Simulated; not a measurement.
# SrSn2As2: the cell at several levels of theory, part 2 of 3

Plane waves.

## 3. Relaxing with r2SCAN+rVV10

The cell of step 2 is the starting point.

Input file input.yaml:

```yaml
crystal:
  lattice:
    - [2.1130579964, 1.219974603, 8.8083577142]
    - [-2.1130579964, 1.219974603, 8.8083577142]
    - [0.0, -2.4399492061, 8.8083577142]
  atoms:
    - { symbol: Sr, position: [0.0, 0.0, 0.0] }
    - { symbol: Sn, position: [0.2084425736, 0.2084425736, 0.2084425736] }
    - { symbol: Sn, position: [0.7915574264, 0.7915574264, 0.7915574264] }
    - { symbol: As, position: [0.4065950266, 0.4065950266, 0.4065950266] }
    - { symbol: As, position: [0.5934049734, 0.5934049734, 0.5934049734] }
kpoints:
  mp_grid: { grid: [6, 6, 6] }
hamiltonian:
  xc: r2scan
  dispersion: rvv10
scf:
  occupations: { method: fermi_dirac, width: 0.02 }
relax:
  f_tol: 0.005
  cell: {}
output:
  write_density: true
  write_potential: true
  elf: true
  volumetric_format: npy
```

Launch:

```bash
dft run input.yaml --threads 2 --pin off --max-ram 20275MiB --backend cpu --events-out ev --progress --plain --runs-dir out
```

What it wrote:

```text
basis.fft_grid_basis auto: the FFT boxes are laid along the combinations [[1, -1, 0], [0, 1, 0], [0, -1, 1]] of the cell's own vectors, 4.226, 9.140 and 4.226 Å long. The dense box has 36×75×36 points. Along the cell's own vectors, as sized, it would have 75×75×75, 4.34 times as many. Of the 12 symmetry operations that the crystal satisfies within crystal.symmetry.tolerance (time reversal apart; of a slab, those that keep its plane) the dense box along the cell's own vectors carries 12, and the one as laid loses 8 of those. basis.fft_grid_basis: typed keeps the cell's own vectors: state it where this run's energies or levels are differenced outside the engine with another run's, or held beside a run that keeps those vectors. Those combinations have planes normal to reciprocal vector 3, as the cell's own vectors have. Each planar average written beside output.write_density, output.write_potential has a row for each plane of the box: 36. The volumetric files lie along those combinations, not along the cell's own vectors: a cube or XSF file states them, and fields.json those of NumPy files.
[... 2 set-up lines as earlier in the session ...]
Pseudopotential: Sr, paw, valence charge 10, recommended cutoff 500 eV (meta_gga), Sr.paw
Pseudopotential: Sn, paw, valence charge 14, recommended cutoff 500 eV (meta_gga), Sn.paw
Pseudopotential: As, paw, valence charge 15, recommended cutoff 500 eV (meta_gga), As.paw
Functional definition: r2SCAN+rVV10
  parameter k0 = 0.174
  parameter k1 = 0.065
  parameter a1 = 4.9479
  exchange = r2scan_x(k0 = k0, k1 = k1, a1 = a1)
  correlation = r2scan_c + rvv10(11.95, 0.0093)
Crystal: 5 atoms, lattice volume = 136.241 Å³
Basis set: ecut = 500 eV, 3489 PW (Γ), FFT grids on a1−a2, a2, −a2+a3, exchange–correlation on 144×300×144 points (64 copies of the dense FFT grid, shifted against one another)
Bands: 41, of which v1, the nominal top of the filled ones, is band 34 counted from 1 (33 counted from 0)
[... 2 set-up lines as earlier in the session ...]
k-points: 32 of 216
[... 4 set-up lines as earlier in the session ...]
rVV10 density: all electrons in the spheres
PAW frozen core: Sr, regenerated for the run's functional (the file was generated under x = pbe(κ = 0.804, μ = 0.2195149727645171), c = pbe(β = 0.06672455060314922))
PAW frozen core: Sn, regenerated for the run's functional (the file was generated under x = pbe(κ = 0.804, μ = 0.2195149727645171), c = pbe(β = 0.06672455060314922))
PAW frozen core: As, regenerated for the run's functional (the file was generated under x = pbe(κ = 0.804, μ = 0.2195149727645171), c = pbe(β = 0.06672455060314922))
PAW one-centre angular grid: Sr, 302 points (default); XC on 160 Gauss nodes
PAW one-centre angular grid: Sn, 590 points (default); XC on 249 of its mesh's 2787 points in the sphere
PAW one-centre angular grid: As, 590 points (default); XC on 160 Gauss nodes
[... 2 set-up lines as earlier in the session ...]
Functional: x = r2scan, c = r2scan + rvv10(b = 11.95, C = 0.0093); τ floored in thin density (d = 2e-4 eV/Å³)
SCF iter   1: F=—  HF=-25356.863614 eV  |F-HF|=—  |Δ(HF+E_count)|=         —  Δρ=4.57e-3  dr2=3.56e-2  dr2_τ=1.07e-2  ethr=1.77e-3  ⟨swp⟩=9.8  Hψ=6432  notcnv=0
preconditioner: auto → Kerker (q_TF=auto, 2.430 Å⁻¹)  [metal: Δε(μ)=0.045 eV  Ē_g=8.167 eV  σ=0.020 eV  W_gap=0.49  n_scr=36 (ndim 8)  ℏωp=14.2 eV  f_vac=0.000  D(μ)=0.24/eV (n_scr^D=0)]
SCF iter   2: F=—  HF=-25356.932850 eV  |F-HF|=—  |Δ(HF+E_count)|=   6.92e-2  Δρ=2.75e-3  dr2=1.43e-2  dr2_τ=2.49e-4  ethr=5.23e-5  ⟨swp⟩=3.1  Hψ=2930  notcnv=0  defer=64
SCF iter   3: F=—  HF=-25356.931431 eV  |F-HF|=—  |Δ(HF+E_count)|=   1.42e-3  Δρ=1.28e-3  dr2=4.20e-3  dr2_τ=5.92e-5  ethr=2.10e-5  ⟨swp⟩=3.6  Hψ=2337  notcnv=0  defer=64
SCF iter   4: F=—  HF=-25356.930913 eV  |F-HF|=—  |Δ(HF+E_count)|=   5.18e-4  Δρ=3.47e-4  dr2=5.10e-4  dr2_τ=6.32e-6  ethr=6.17e-6  ⟨swp⟩=2.5  Hψ=1823  notcnv=0  defer=64
SCF iter   5: F=—  HF=-25356.930923 eV  |F-HF|=—  |Δ(HF+E_count)|=   9.93e-6  Δρ=1.22e-4  dr2=6.69e-5  dr2_τ=8.61e-7  ethr=7.50e-7  ⟨swp⟩=2.0  Hψ=1381  notcnv=0  defer=64
SCF iter   6: F=—  HF=-25356.931006 eV  |F-HF|=—  |Δ(HF+E_count)|=   8.31e-5  Δρ=4.25e-5  dr2=5.44e-6  dr2_τ=5.63e-8  ethr=9.84e-8  ⟨swp⟩=2.0  Hψ=2308  notcnv=0  defer=64
SCF iter   7: F=—  HF=-25356.931006 eV  |F-HF|=—  |Δ(HF+E_count)|=   3.83e-7  Δρ=1.58e-5  dr2=1.03e-6  dr2_τ=1.33e-8  ethr=8.01e-9  ⟨swp⟩=2.3  Hψ=1998  notcnv=0  defer=64
SCF iter   8: F=-25356.931006 eV  HF=-25356.931006 eV  |F-HF|=2.84e-8  |Δ(HF+E_count)|=   1.12e-7  Δρ=4.99e-6  dr2=8.67e-8  dr2_τ=8.53e-10  ethr=1.47e-10  ⟨swp⟩=8.0  Hψ=9065  notcnv=0
SCF 1 converged in 8 iterations: F = -25356.931006 eV  dr2 = 8.67e-8
relax step   1: F+E_penalty+E_count = -25356.93100630 eV  Δ(F+E_penalty+E_count) = +0.000e0 eV  max|allowed force component| = 1.230e-1 eV/Å  Δτ_max = 0.0000 Å  P = +0.248 GPa  Ω = 136.241 Å³  (8 SCF iters, dr2 threshold 1.00e-7 eV, accepted)
Crystal: 5 atoms, lattice volume = 137.636 Å³
Basis set: ecut = 500 eV, 3513 PW (Γ), FFT grids on a1−a2, a2, −a2+a3, exchange–correlation on 144×300×144 points (64 copies of the dense FFT grid, shifted against one another)
rVV10 density: all electrons in the spheres
[... 2 set-up lines as earlier in the session ...]
iter 1 solved again at ethr=1.09e-5 eV; its pass at ethr=3.10e-3 eV (dr2=7.45e-3 eV) is discarded
SCF iter   1: F=—  HF=-25356.922715 eV  |F-HF|=—  |Δ(HF+E_count)|=         —  Δρ=1.23e-3  dr2=7.36e-3  dr2_τ=7.93e-3  ethr=1.09e-5  ⟨swp⟩=2.9  Hψ=6869  notcnv=0
preconditioner: auto → Kerker (q_TF=auto, 2.426 Å⁻¹)  [metal: Δε(μ)=0.032 eV  Ē_g=8.108 eV  σ=0.020 eV  W_gap=0.35  n_scr=36 (ndim 8)  ℏωp=14.2 eV  f_vac=0.001  D(μ)=0.30/eV (n_scr^D=0)]
SCF iter   2: F=—  HF=-25356.932239 eV  |F-HF|=—  |Δ(HF+E_count)|=   9.52e-3  Δρ=8.80e-4  dr2=5.78e-3  dr2_τ=8.06e-6  ethr=1.08e-5  ⟨swp⟩=2.2  Hψ=1863  notcnv=0
SCF iter   3: F=—  HF=-25356.931357 eV  |F-HF|=—  |Δ(HF+E_count)|=   8.82e-4  Δρ=2.54e-4  dr2=4.08e-4  dr2_τ=1.55e-5  ethr=8.50e-6  ⟨swp⟩=2.8  Hψ=1687  notcnv=0
SCF iter   4: F=—  HF=-25356.931454 eV  |F-HF|=—  |Δ(HF+E_count)|=   9.63e-5  Δρ=1.99e-4  dr2=8.51e-5  dr2_τ=1.29e-6  ethr=6.00e-7  ⟨swp⟩=2.1  Hψ=1512  notcnv=0
SCF iter   5: F=—  HF=-25356.931466 eV  |F-HF|=—  |Δ(HF+E_count)|=   1.29e-5  Δρ=4.41e-5  dr2=1.06e-5  dr2_τ=1.90e-7  ethr=1.25e-7  ⟨swp⟩=2.0  Hψ=1557  notcnv=0
SCF iter   6: F=—  HF=-25356.931466 eV  |F-HF|=—  |Δ(HF+E_count)|=   7.00e-7  Δρ=1.96e-5  dr2=7.17e-7  dr2_τ=1.42e-8  ethr=1.56e-8  ⟨swp⟩=2.0  Hψ=2369  notcnv=0
SCF iter   7: F=-25356.931466 eV  HF=-25356.931466 eV  |F-HF|=1.24e-7  |Δ(HF+E_count)|=   1.22e-7  Δρ=1.16e-5  dr2=3.07e-7  dr2_τ=3.90e-9  ethr=7.35e-10  ⟨swp⟩=10.9  Hψ=10810  notcnv=0
SCF 2 converged in 7 iterations: F = -25356.931466 eV  dr2 = 3.07e-7
  Residual-converged pass: ⟨swp⟩=1.1  Hψ=1443  notcnv=0  max |occ|·‖R‖ = 7.1e-9 eV (tolerance 1.0e-8 eV)  dr2=3.07e-7  dr2_τ=3.90e-9  dr2_onsite=6.15e-8  max |Δocc| = 1.8e-10
relax step   2: F+E_penalty+E_count = -25356.93146552 eV  Δ(F+E_penalty+E_count) = -4.592e-4 eV  max|allowed force component| = 1.285e-1 eV/Å  Δτ_max = 0.0262 Å  P = -0.052 GPa  Ω = 137.636 Å³  energy of the carried Pulay correction = -9.970e-5 eV  (7 SCF iters, dr2 threshold 5.00e-7 eV, accepted)
Crystal: 5 atoms, lattice volume = 137.214 Å³
Basis set: ecut = 500 eV, 3501 PW (Γ), FFT grids on a1−a2, a2, −a2+a3, exchange–correlation on 144×300×144 points (64 copies of the dense FFT grid, shifted against one another)
rVV10 density: all electrons in the spheres
iter 1 solved again at ethr=1.56e-6 eV; its pass at ethr=3.10e-3 eV (dr2=1.06e-3 eV) is discarded
SCF iter   1: F=—  HF=-25356.930892 eV  |F-HF|=—  |Δ(HF+E_count)|=         —  Δρ=5.65e-4  dr2=1.07e-3  dr2_τ=2.76e-3  ethr=1.56e-6  ⟨swp⟩=3.0  Hψ=7163  notcnv=0
preconditioner: auto → Resta (q_TF=auto, 2.427 Å⁻¹)  ε∞=4.1  [insulator: Δε(μ)=0.203 eV  Ē_g=8.104 eV  σ=0.020 eV  W_gap=0.54  n_scr=36 (ndim 8)  ℏωp=14.2 eV  f_vac=0.001  D(μ)=0.29/eV (n_scr^D=0)  ε∞_Penn≈4.1]
SCF iter   2: F=—  HF=-25356.934348 eV  |F-HF|=—  |Δ(HF+E_count)|=   3.46e-3  Δρ=3.56e-4  dr2=1.71e-4  dr2_τ=3.09e-6  ethr=1.56e-6  ⟨swp⟩=2.1  Hψ=2092  notcnv=0
preconditioner: auto → Kerker (q_TF=auto, 2.427 Å⁻¹)  [metal: Δε(μ)=0.019 eV  Ē_g=8.102 eV  σ=0.020 eV  W_gap=0.23  n_scr=36 (ndim 8)  ℏωp=14.2 eV  f_vac=0.001  D(μ)=0.28/eV (n_scr^D=0)]
SCF iter   3: F=—  HF=-25356.934429 eV  |F-HF|=—  |Δ(HF+E_count)|=   8.07e-5  Δρ=1.71e-4  dr2=4.85e-5  dr2_τ=5.94e-7  ethr=2.52e-7  ⟨swp⟩=2.0  Hψ=1417  notcnv=0
SCF iter   4: F=—  HF=-25356.934431 eV  |F-HF|=—  |Δ(HF+E_count)|=   2.42e-6  Δρ=5.16e-5  dr2=8.73e-6  dr2_τ=7.88e-8  ethr=7.13e-8  ⟨swp⟩=2.0  Hψ=2290  notcnv=0
SCF iter   5: F=—  HF=-25356.934430 eV  |F-HF|=—  |Δ(HF+E_count)|=   1.47e-6  Δρ=2.54e-5  dr2=2.40e-6  dr2_τ=1.40e-8  ethr=1.28e-8  ⟨swp⟩=2.0  Hψ=2369  notcnv=0
SCF iter   6: F=-25356.934430 eV  HF=-25356.934430 eV  |F-HF|=3.17e-8  |Δ(HF+E_count)|=   2.63e-8  Δρ=1.10e-5  dr2=2.70e-7  dr2_τ=7.57e-9  ethr=7.35e-10  ⟨swp⟩=8.6  Hψ=9806  notcnv=0
SCF 3 converged in 6 iterations: F = -25356.934430 eV  dr2 = 2.70e-7
relax step   3: F+E_penalty+E_count = -25356.93442956 eV  Δ(F+E_penalty+E_count) = -2.964e-3 eV  max|allowed force component| = 9.036e-3 eV/Å  Δτ_max = 0.0102 Å  P = +0.002 GPa  Ω = 137.214 Å³  energy of the carried Pulay correction = -6.966e-5 eV  (6 SCF iters, dr2 threshold 5.00e-7 eV, accepted)
Crystal: 5 atoms, lattice volume = 137.244 Å³
rVV10 density: all electrons in the spheres
iter 1 solved again at ethr=2.54e-8 eV; its pass at ethr=3.10e-3 eV (dr2=1.73e-5 eV) is discarded
SCF iter   1: F=—  HF=-25356.934177 eV  |F-HF|=—  |Δ(HF+E_count)|=         —  Δρ=1.36e-4  dr2=1.69e-5  dr2_τ=1.69e-4  ethr=2.54e-8  ⟨swp⟩=3.1  Hψ=6230  notcnv=0
preconditioner: auto → Kerker (q_TF=auto, 2.427 Å⁻¹)  [metal: Δε(μ)=0.028 eV  Ē_g=8.101 eV  σ=0.020 eV  W_gap=0.33  n_scr=36 (ndim 8)  ℏωp=14.2 eV  f_vac=0.001  D(μ)=0.26/eV (n_scr^D=0)]
SCF iter   2: F=—  HF=-25356.934393 eV  |F-HF|=—  |Δ(HF+E_count)|=   2.16e-4  Δρ=9.71e-5  dr2=8.74e-6  dr2_τ=1.27e-7  ethr=2.48e-8  ⟨swp⟩=3.0  Hψ=2111  notcnv=0
SCF iter   3: F=—  HF=-25356.934390 eV  |F-HF|=—  |Δ(HF+E_count)|=   3.47e-6  Δρ=4.72e-5  dr2=3.20e-6  dr2_τ=3.08e-8  ethr=1.29e-8  ⟨swp⟩=1.2  Hψ=1320  notcnv=0
SCF iter   4: F=—  HF=-25356.934462 eV  |F-HF|=—  |Δ(HF+E_count)|=   7.27e-5  Δρ=1.07e-5  dr2=8.16e-7  dr2_τ=3.63e-9  ethr=4.70e-9  ⟨swp⟩=2.3  Hψ=1817  notcnv=0
SCF iter   5: F=—  HF=-25356.934462 eV  |F-HF|=—  |Δ(HF+E_count)|=   5.94e-8  Δρ=6.35e-6  dr2=2.56e-7  dr2_τ=1.20e-9  ethr=1.20e-9  ⟨swp⟩=2.0  Hψ=2286  notcnv=0
SCF iter   6: F=—  HF=-25356.934462 eV  |F-HF|=—  |Δ(HF+E_count)|=   4.69e-8  Δρ=2.55e-6  dr2=1.37e-8  dr2_τ=2.33e-10  ethr=3.76e-10  ⟨swp⟩=2.0  Hψ=2369  notcnv=0
SCF iter   7: F=-25356.934462 eV  HF=-25356.934462 eV  |F-HF|=2.51e-10  |Δ(HF+E_count)|=  3.78e-10  Δρ=9.05e-7  dr2=1.05e-9  dr2_τ=3.23e-11  ethr=7.50e-12  ⟨swp⟩=8.9  Hψ=7659  notcnv=0
SCF 4 converged in 7 iterations: F = -25356.934462 eV  dr2 = 1.05e-9
relax step   4: F+E_penalty+E_count = -25356.93446231 eV  Δ(F+E_penalty+E_count) = -3.274e-5 eV  max|allowed force component| = 1.067e-3 eV/Å  Δτ_max = 0.0026 Å  P = +0.004 GPa  Ω = 137.244 Å³  energy of the carried Pulay correction = -7.181e-5 eV  (7 SCF iters, dr2 threshold 5.10e-9 eV, accepted)
Basis set: ecut = 500 eV, 3501 PW (Γ), FFT grids on a1−a2, a2, −a2+a3, exchange–correlation on 144×320×144 points (64 copies of the dense FFT grid, shifted against one another)
rVV10 density: all electrons in the spheres
[... 1 set-up line as earlier in the session ...]
iter 1 solved again at ethr=2.03e-6 eV; its pass at ethr=3.10e-3 eV (dr2=1.38e-3 eV) is discarded
SCF iter   1: F=—  HF=-25356.934460 eV  |F-HF|=—  |Δ(HF+E_count)|=         —  Δρ=8.39e-6  dr2=3.83e-8  dr2_τ=5.69e-8  ethr=2.03e-6  ⟨swp⟩=3.1  Hψ=9510  notcnv=0
eigensolver tolerance schedule: the retry pair's looser diagonalisation over-reported the residual by 36045.72 of it (diagonalisation noise at an unbounded share of the residual, at the tolerance the schedule requests for it); recorded, not acted on — ethr = c·dr2/N_el stays at c = 1.0e-1
preconditioner: auto → Kerker (q_TF=auto, 2.427 Å⁻¹)  [metal: Δε(μ)=0.025 eV  Ē_g=8.102 eV  σ=0.020 eV  W_gap=0.29  n_scr=36 (ndim 8)  ℏωp=14.2 eV  f_vac=0.001  D(μ)=0.27/eV (n_scr^D=0)]
SCF iter   2: F=—  HF=-25356.934538 eV  |F-HF|=—  |Δ(HF+E_count)|=   7.85e-5  Δρ=4.74e-6  dr2=9.95e-9  dr2_τ=4.15e-9  ethr=5.63e-11  ⟨swp⟩=4.3  Hψ=3896  notcnv=0
SCF iter   3: F=—  HF=-25356.934538 eV  |F-HF|=—  |Δ(HF+E_count)|=   3.06e-9  Δρ=3.18e-6  dr2=3.99e-9  dr2_τ=1.66e-9  ethr=1.46e-11  ⟨swp⟩=2.0  Hψ=1834  notcnv=0
SCF iter   4: F=—  HF=-25356.934538 eV  |F-HF|=—  |Δ(HF+E_count)|=   4.82e-9  Δρ=4.23e-7  dr2=3.29e-10  dr2_τ=1.47e-11  ethr=5.87e-12  ⟨swp⟩=2.0  Hψ=2401  notcnv=0
SCF iter   5: F=—  HF=-25356.934538 eV  |F-HF|=—  |Δ(HF+E_count)|=  1.24e-10  Δρ=1.38e-7  dr2=6.71e-11  dr2_τ=1.36e-12  ethr=1.00e-12  ⟨swp⟩=2.2  Hψ=2349  notcnv=0
SCF iter   6: F=-25356.934538 eV  HF=-25356.934538 eV  |F-HF|=7.28e-12  |Δ(HF+E_count)|=  1.09e-11  Δρ=6.05e-8  dr2=2.26e-11  dr2_τ=1.19e-13  ethr=1.00e-12  ⟨swp⟩=7.0  Hψ=6227  notcnv=0
SCF 5 converged in 6 iterations: F = -25356.934538 eV  dr2 = 2.26e-11
relax step   5: F+E_penalty+E_count = -25356.93453835 eV  Δ(F+E_penalty+E_count) = -7.604e-5 eV  max|allowed force component| = 1.079e-3 eV/Å  Δτ_max = 0.0000 Å  P = +0.004 GPa  Ω = 137.244 Å³  stress off target by 1.23e-2 GPa  SCF on the basis re-selected at this cell (its energy is not comparable with the rows above)  (6 SCF iters)
basis re-selected at this cell: Δ(F+E_penalty+E_count) = -7.604e-5 eV, ΔP = +0.000 GPa vs the last step (what re-selecting the basis moved, of the pressure what is left beyond the Pulay correction that the steps carried, after the strain that the cell walked since its last selection, with what the two solves' SCF thresholds leave and, on support functions, any second-order correction that the steps lacked; it is no measure of the basis error at this ecutwfc). The dense FFT grid was sized anew with the basis: this SCF ran on 36×80×36 points, the steps before it on 36×75×36, so part of this shift can come from that change (see relax.cell in the input reference). This SCF's stress stands 1.23e-2 GPa from its target on what of the cell is left free (relax.cell.stress_tol is 5.00e-2 GPa) and its largest allowed force component is 1.08e-3 eV/Å (relax.f_tol is 5.00e-3 eV/Å): within both
SCF converged after 6 iterations
Free energy (F): -25356.934538 eV
Harris-Foulkes:  -25356.934538 eV  (|F-HF|=7.28e-12)
Internal energy: -25356.934169 eV  (E = F + TS)
E sigma→0 (E₀):  -25356.934354 eV
Entropy (-TS):   -0.000369 eV (-0.074 meV/atom)
Fermi energy:    10.044233 eV
--- Per-component energies (eV) ---
  E_band       = -807.950251
  E_kinetic    = 825.081329
  E_local      = -6346.581226  (includes V_loc(G=0)·N_el)
  E_nonlocal   = -1205.205205
  E_hartree    = 3384.609101
  E_xc         = -1055.257666
  E_vxc        = -555.528834  (∫ρ·V_xc dr)
  E_paw        = -14727.644714  (= ΣΔE_a)
  E_vpaw       = -326.144252  (= ΣTr[D̂ρ^β])
  E_aug_tail   = -0.000009  (compensation charges beyond the density's cutoff)
  E_vtau       = 31.209759  (kinetic-family band-sum trace: ∫τ·v_τ [+ j·A + Jᵃ·Aᵃ] dr)
  E_ewald      = -6230.345566
  E_core_change = -1.590212  (= ΣΔE_core)
  E_smearing   = -0.000369  (= −TS)
  E_closure    = -0.000000  (closes the sum)
  Σ components = -25356.934538   (vs F -25356.934538, Δ=0.00e0)
--- Forces (eV/Å), atoms counted from 1 ---
  atom   1  Sr     0.00000000     0.00000000     0.00000000
  atom   2  Sn    -0.00000000     0.00000000    -0.00028551
  atom   3  Sn    -0.00000000    -0.00000000     0.00028551
  atom   4  As     0.00000000    -0.00000000     0.00107934
  atom   5  As     0.00000000     0.00000000    -0.00107934
  max |Σ_I F_I| component: 9.25e-18 eV/Å
--- Stress (GPa, compression-positive) ---
        0.000414       0.000000       0.000000
        0.000000       0.000414      -0.000000
        0.000000      -0.000000       0.012339
  P = ⅓ Tr σ = 0.0044 GPa (0.044 kbar)
--- Band table (eV; the first three rows and the last of 32) ---
  k-point 0: bands = ["-27.3402", "-26.5040", "-26.5040", "-26.5040", "-26.5040", "-26.4746", "-26.4746", "-26.4746", "-26.4746", "-26.4597", "-26.4597", "-12.8685", "-12.8685", "-12.8210", "-12.8210", "-12.7984", "-12.7658", "-12.7658", "-12.7431", "-12.7295", "-12.7295", "-8.8945", "-8.6933", "-8.6933", "-3.1645", "-2.4806", "1.5937", "5.0430", "7.2142", "7.7685", "7.7685", "8.1970", "8.1970", "10.0380", "10.0627", "10.9017", "10.9017", "12.6927", "12.8248", "12.9556", "12.9556"]
  k-point 1: bands = ["-27.3375", "-26.5040", "-26.5038", "-26.5038", "-26.5037", "-26.4747", "-26.4747", "-26.4746", "-26.4743", "-26.4596", "-26.4595", "-12.8664", "-12.8659", "-12.8221", "-12.8139", "-12.7915", "-12.7702", "-12.7688", "-12.7503", "-12.7308", "-12.7282", "-8.8731", "-8.7558", "-8.7055", "-2.8863", "-2.3104", "1.7541", "4.3428", "6.2914", "7.3668", "7.5454", "7.6171", "7.7761", "9.1470", "10.9520", "11.5079", "11.6928", "11.7800", "12.6380", "12.7315", "12.9907"]
  k-point 2: bands = ["-27.3321", "-26.5040", "-26.5034", "-26.5034", "-26.5031", "-26.4748", "-26.4747", "-26.4746", "-26.4737", "-26.4594", "-26.4593", "-12.8615", "-12.8594", "-12.8237", "-12.7978", "-12.7908", "-12.7742", "-12.7728", "-12.7582", "-12.7366", "-12.7274", "-8.8782", "-8.8275", "-8.7299", "-2.1634", "-1.8940", "1.7498", "3.0455", "5.0211", "6.7506", "6.8870", "7.3328", "7.4589", "8.4012", "10.4047", "11.3062", "11.4435", "11.5433", "13.0361", "13.6135", "14.3468"]
  k-point 31: bands = ["-27.3402", "-26.5040", "-26.5040", "-26.5040", "-26.5040", "-26.4747", "-26.4747", "-26.4746", "-26.4746", "-26.4597", "-26.4597", "-12.8684", "-12.8684", "-12.8210", "-12.8210", "-12.7984", "-12.7658", "-12.7658", "-12.7431", "-12.7295", "-12.7295", "-8.8950", "-8.6933", "-8.6933", "-2.9078", "-2.8046", "1.9314", "4.2887", "7.7578", "7.7578", "8.1963", "8.1963", "8.5833", "9.0211", "10.1309", "11.3252", "11.3252", "11.9322", "12.0475", "12.0475", "13.0624"]
--- Relaxed structure (4 steps of the walk, 4 accepted, 1 SCFs on fresh bases) ---
  F+E_penalty+E_count = -25356.93453835 eV   max|allowed force component| = 1.079e-3 eV/Å   (the final SCF, on the basis selected at the relaxed cell)
  cell:  # Å, volume = 137.2441 Å³
    - [2.1130819960136056, 1.2199884592014172, 8.872995704436049]
    - [-2.1130819960136056, 1.2199884592014172, 8.872995704436049]
    - [-3.945435189585632e-34, -2.439976918453202, 8.872995704429124]
  atoms:
    - { symbol: Sr, position: [4.923515632149876e-20, 4.9235156321498865e-20, 4.923515632145978e-20] }
    - { symbol: Sn, position: [0.20868848060279568, 0.20868848060279568, 0.20868848060279566] }
    - { symbol: Sn, position: [0.7913115193972045, 0.7913115193972045, 0.7913115193972043] }
    - { symbol: As, position: [0.4071247263994952, 0.4071247263994952, 0.40712472639949515] }
    - { symbol: As, position: [0.5928752736005048, 0.5928752736005048, 0.5928752736005048] }
```

Run time: 70 s. Hardware: 2 threads of AMD EPYC 7R13 (Zen 3), shared host; peak memory 1.2 GiB.

The steps:

| step | energy change (meV/atom) | largest force (eV/Å) | pressure (GPa) | volume (Å³/atom) |
| --- | --- | --- | --- | --- |
| 1 | 0.0 | 0.1230 | 0.25 | 27.248 |
| 2 | -0.1 | 0.1285 | -0.05 | 27.527 |
| 3 | -0.7 | 0.0090 | 0.00 | 27.443 |
| 4 | -0.7 | 0.0011 | 0.00 | 27.449 |
| 5 | -0.7 | 0.0011 | 0.00 | 27.449 |

The table lists every geometry solved, with passes on a fresh basis, whose energies don't compare exactly with the rows above.

|  | before | after | change |
| --- | --- | --- | --- |
| a (Å) | 4.226 | 4.226 | +0.00 % |
| c (Å) | 26.425 | 26.619 | +0.73 % |
| volume (Å³/atom) | 27.248 | 27.449 | +0.74 % |
| shortest distance (Å) | 2.795 | 2.790 | -0.18 % |
| space group | R-3m | R-3m | same |

The maps below are laid out on this run's own conventional cell (a, b, c = 4.226, 4.226, 26.619 Å).

Density in a lattice plane of the grid's cell (edges 4.23 and 26.62 Å, at 0.000 of the third edge), which holds Sr and Sn and As.

Ten even steps from '0' (0.02 e/Å³) to '9' (24.97 e/Å³):
```
000000
000000
000000
500000
000000
000000
000000
900000
000000
000000
000000
900000
000000
000000
000000
500000
000000
000000
000000
000000
```
Columns run along the first of these edges and rows up along the second, over one cell in 6 and 20 even steps from the bottom left corner. Atoms in the plane (fractional): Sr at (0.00, 0.00), Sn at (1.00, 0.21), Sn at (1.00, 0.79), As at (0.00, 0.41), As at (1.00, 0.59).

ELF in the same plane.

Values, 12 rows by 6 columns:
```
0.03 0.16 0.57 0.70 0.57 0.16
0.46 0.51 0.25 0.27 0.25 0.51
0.24 0.29 0.57 0.63 0.57 0.29
0.40 0.12 0.06 0.28 0.07 0.12
0.19 0.59 0.56 0.19 0.56 0.59
0.02 0.04 0.25 0.41 0.25 0.04
0.19 0.59 0.56 0.19 0.56 0.59
0.40 0.12 0.07 0.28 0.06 0.12
0.24 0.29 0.57 0.63 0.57 0.29
0.46 0.51 0.25 0.27 0.25 0.51
0.03 0.16 0.57 0.70 0.57 0.16
0.00 0.85 0.08 0.07 0.08 0.85
```
Columns run along the first of these edges and rows up along the second, over one cell in 6 and 12 even steps from the bottom left corner. Atoms in the plane (fractional): Sr at (0.00, 0.00), Sn at (1.00, 0.21), Sn at (1.00, 0.79), As at (0.00, 0.41), As at (1.00, 0.59).

Both are smooth fields of the valence electrons: close to the nuclei they are not physical.

Maxima of ELF outside the ion cores: 0.82 beside As, off the lines to its neighbours, 1.2 Å from As; 0.72 on the As–Sn line, 1.2 Å from As; 0.58 beside Sn, off the lines to its neighbours, 1.5 Å from Sn.

(Part 2 of 3 ends here.)
